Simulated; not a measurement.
Molecular dynamics of Rb3Eu4S8, charge -1

Input file:

```yaml
crystal:
  lattice:
    - [-4.315612, -2.49162, 7.721807]
    - [4.315612, -2.49162, 7.721807]
    - [0.0, 4.983239, 7.721807]
  atoms:
    - { symbol: Eu, position: [0.50542341, 0.48033617, 0.5161978], spin: 7.0 }
    - { symbol: S, position: [0.20886645, 0.23557152, 0.23138587] }
    - { symbol: S, position: [0.78941291, 0.73593296, 0.77171743] }
    - { symbol: Rb, position: [0.45048625, 0.51248984, 0.00870927] }
    - { symbol: Eu, position: [-0.02100835, -0.00987921, 0.52355615], spin: 7.0 }
    - { symbol: S, position: [0.7081714, 0.7221809, 0.23030385] }
    - { symbol: S, position: [0.26661779, 0.30361064, 0.75905004] }
    - { symbol: Rb, position: [0.49757717, 0.02354562, 0.44603344] }
    - { symbol: Eu, position: [-0.02718485, 0.4650286, 0.02730096], spin: 7.0 }
    - { symbol: S, position: [0.69997058, 0.21905172, 0.76209424] }
    - { symbol: S, position: [0.27919745, 0.72458624, 0.29554261] }
    - { symbol: Rb, position: [-0.05862514, 0.4854757, 0.50294059] }
    - { symbol: Eu, position: [0.46739443, 0.00253897, 0.00170964], spin: 7.0 }
    - { symbol: S, position: [0.24815961, 0.75990901, 0.68987782] }
    - { symbol: S, position: [0.7176918, 0.28127321, 0.27928778] }
magnetization:
  spin_polarized: true
total_charge: -1
basis:
  ecutwfc: 420.0
kpoints:
  mp_grid: { grid: [2, 2, 2] }
hamiltonian:
  xc: lda
scf:
  occupations: { method: fermi_dirac, width: 0.05 }
  lower_state_search: "off"
md:
  timestep: 3.0
  n_steps: 110
  ensemble: nvt_nose_hoover
  temperature: 1120.0
  initial_velocities: maxwell_boltzmann
  seed: 337977
  nose_hoover: { tau: 50.0, chain_length: 3 }
```

Command:

```bash
$ dft run input.yaml --threads 4 --pin off --max-ram 10240MiB --backend cpu --events-out ev --progress --plain --runs-dir out
```

It goes on from the last frame of an earlier run, with new velocities.

Output, in part (step lines):

```
md step     0: t =     0.00 fs  T =  1120.0 K  F+E_penalty+E_count = -50748.11757293 eV  E_kin = 2.026797 eV  conserved = -50746.09077615 eV  (49 SCF iters)
md step     1: t =     3.00 fs  T =  1119.6 K  F+E_penalty+E_count = -50748.11680766 eV  E_kin = 2.026073 eV  conserved = -50746.09073547 eV  (26 SCF iters)
md step     2: t =     6.00 fs  T =  1111.9 K  F+E_penalty+E_count = -50748.10281898 eV  E_kin = 2.012140 eV  conserved = -50746.09069761 eV  (26 SCF iters)
md step     3: t =     9.00 fs  T =  1097.3 K  F+E_penalty+E_count = -50748.07614688 eV  E_kin = 1.985636 eV  conserved = -50746.09066207 eV  (27 SCF iters)
md step     4: t =    12.00 fs  T =  1076.1 K  F+E_penalty+E_count = -50748.03738813 eV  E_kin = 1.947351 eV  conserved = -50746.09061991 eV  (24 SCF iters)
md step     5: t =    15.00 fs  T =  1049.0 K  F+E_penalty+E_count = -50747.98729451 eV  E_kin = 1.898301 eV  conserved = -50746.09055862 eV  (26 SCF iters)
md step     6: t =    18.00 fs  T =  1016.7 K  F+E_penalty+E_count = -50747.92690390 eV  E_kin = 1.839837 eV  conserved = -50746.09047222 eV  (25 SCF iters)
md step     7: t =    21.00 fs  T =   980.2 K  F+E_penalty+E_count = -50747.85766004 eV  E_kin = 1.773744 eV  conserved = -50746.09035846 eV  (26 SCF iters)
[... lines left out ...]
md step   110: t =   330.00 fs  T =  1328.0 K  F+E_penalty+E_count = -50747.77937494 eV  E_kin = 2.403231 eV  conserved = -50746.08910179 eV  (24 SCF iters)
```

The steps, from the saved trajectory:

| time (fs) | T (K) | potential energy less start (eV) | conserved less start (meV/atom) |
| --- | --- | --- | --- |
| 0.0 | 1120 | 0.000 | 0.00 |
| 9.0 | 1097 | 0.041 | 0.01 |
| 18.0 | 1017 | 0.191 | 0.02 |
| 27.0 | 900 | 0.417 | 0.05 |
| 36.0 | 785 | 0.659 | 0.08 |
| 45.0 | 720 | 0.840 | 0.11 |
| 54.0 | 743 | 0.904 | 0.12 |
| 63.0 | 863 | 0.851 | 0.09 |
| 72.0 | 1049 | 0.750 | 0.07 |
| 81.0 | 1242 | 0.663 | 0.08 |
| 90.0 | 1395 | 0.603 | 0.10 |
| 99.0 | 1486 | 0.568 | 0.07 |
| 108.0 | 1486 | 0.614 | 0.01 |
| 117.0 | 1355 | 0.837 | 0.00 |
| 126.0 | 1132 | 1.208 | 0.10 |
| 135.0 | 934 | 1.540 | 0.12 |
| 144.0 | 819 | 1.745 | 0.13 |
| 153.0 | 824 | 1.757 | 0.20 |
| 162.0 | 1006 | 1.477 | 0.12 |
| 171.0 | 1277 | 1.059 | 0.03 |
| 180.0 | 1501 | 0.721 | 0.02 |
| 189.0 | 1597 | 0.563 | 0.01 |
| 198.0 | 1529 | 0.627 | 0.05 |
| 207.0 | 1343 | 0.841 | 0.12 |
| 216.0 | 1143 | 1.055 | 0.17 |
| 225.0 | 1002 | 1.166 | 0.17 |
| 234.0 | 929 | 1.169 | 0.14 |
| 243.0 | 893 | 1.120 | 0.11 |
| 252.0 | 864 | 1.080 | 0.09 |
| 261.0 | 830 | 1.069 | 0.10 |
| 270.0 | 806 | 1.063 | 0.12 |
| 279.0 | 820 | 1.012 | 0.15 |
| 288.0 | 894 | 0.872 | 0.14 |
| 297.0 | 1030 | 0.643 | 0.10 |
| 306.0 | 1187 | 0.401 | 0.04 |
| 315.0 | 1299 | 0.262 | 0.01 |
| 324.0 | 1331 | 0.281 | 0.06 |

All steps were run. The conserved energy stayed within 0.21 meV per atom of its start (net change 0.11 meV per atom), so the integration is sound. A run of 0.33 ps of so small a system gives no equilibrium averages. Limits of this set-up: coarse k mesh, charged cell in a uniform background, uncorrected.

Mean squared displacements from the first frame to the last, about the centre of mass: Eu 0.13 Å², S 0.11 Å², Rb 0.40 Å².

Last frame:

```xyz
15
Lattice="-4.3156 -2.4916 7.7218 4.3156 -2.4916 7.7218 0.0000 4.9832 7.7218" Properties=species:S:1:pos:R:3
Eu 0.076 -0.139 11.297
S 0.048 -0.153 5.224
S -0.027 0.101 17.878
Rb -0.136 -2.532 7.638
Eu 0.356 2.559 3.569
S 0.037 -2.286 13.063
S 0.067 2.507 10.119
Rb -2.135 1.694 7.384
Eu 2.149 -1.191 3.863
S -1.987 1.448 12.679
S 2.099 -0.982 10.198
Rb 1.802 1.674 7.329
Eu -1.984 -1.158 3.858
S 2.218 1.500 12.738
S -1.968 -1.080 9.840
```

Run time: 23 min on 4 threads of Intel(R) Xeon(R) Platinum 8488C (Sapphire Rapids), on a shared host, peak memory 1.7 GiB.
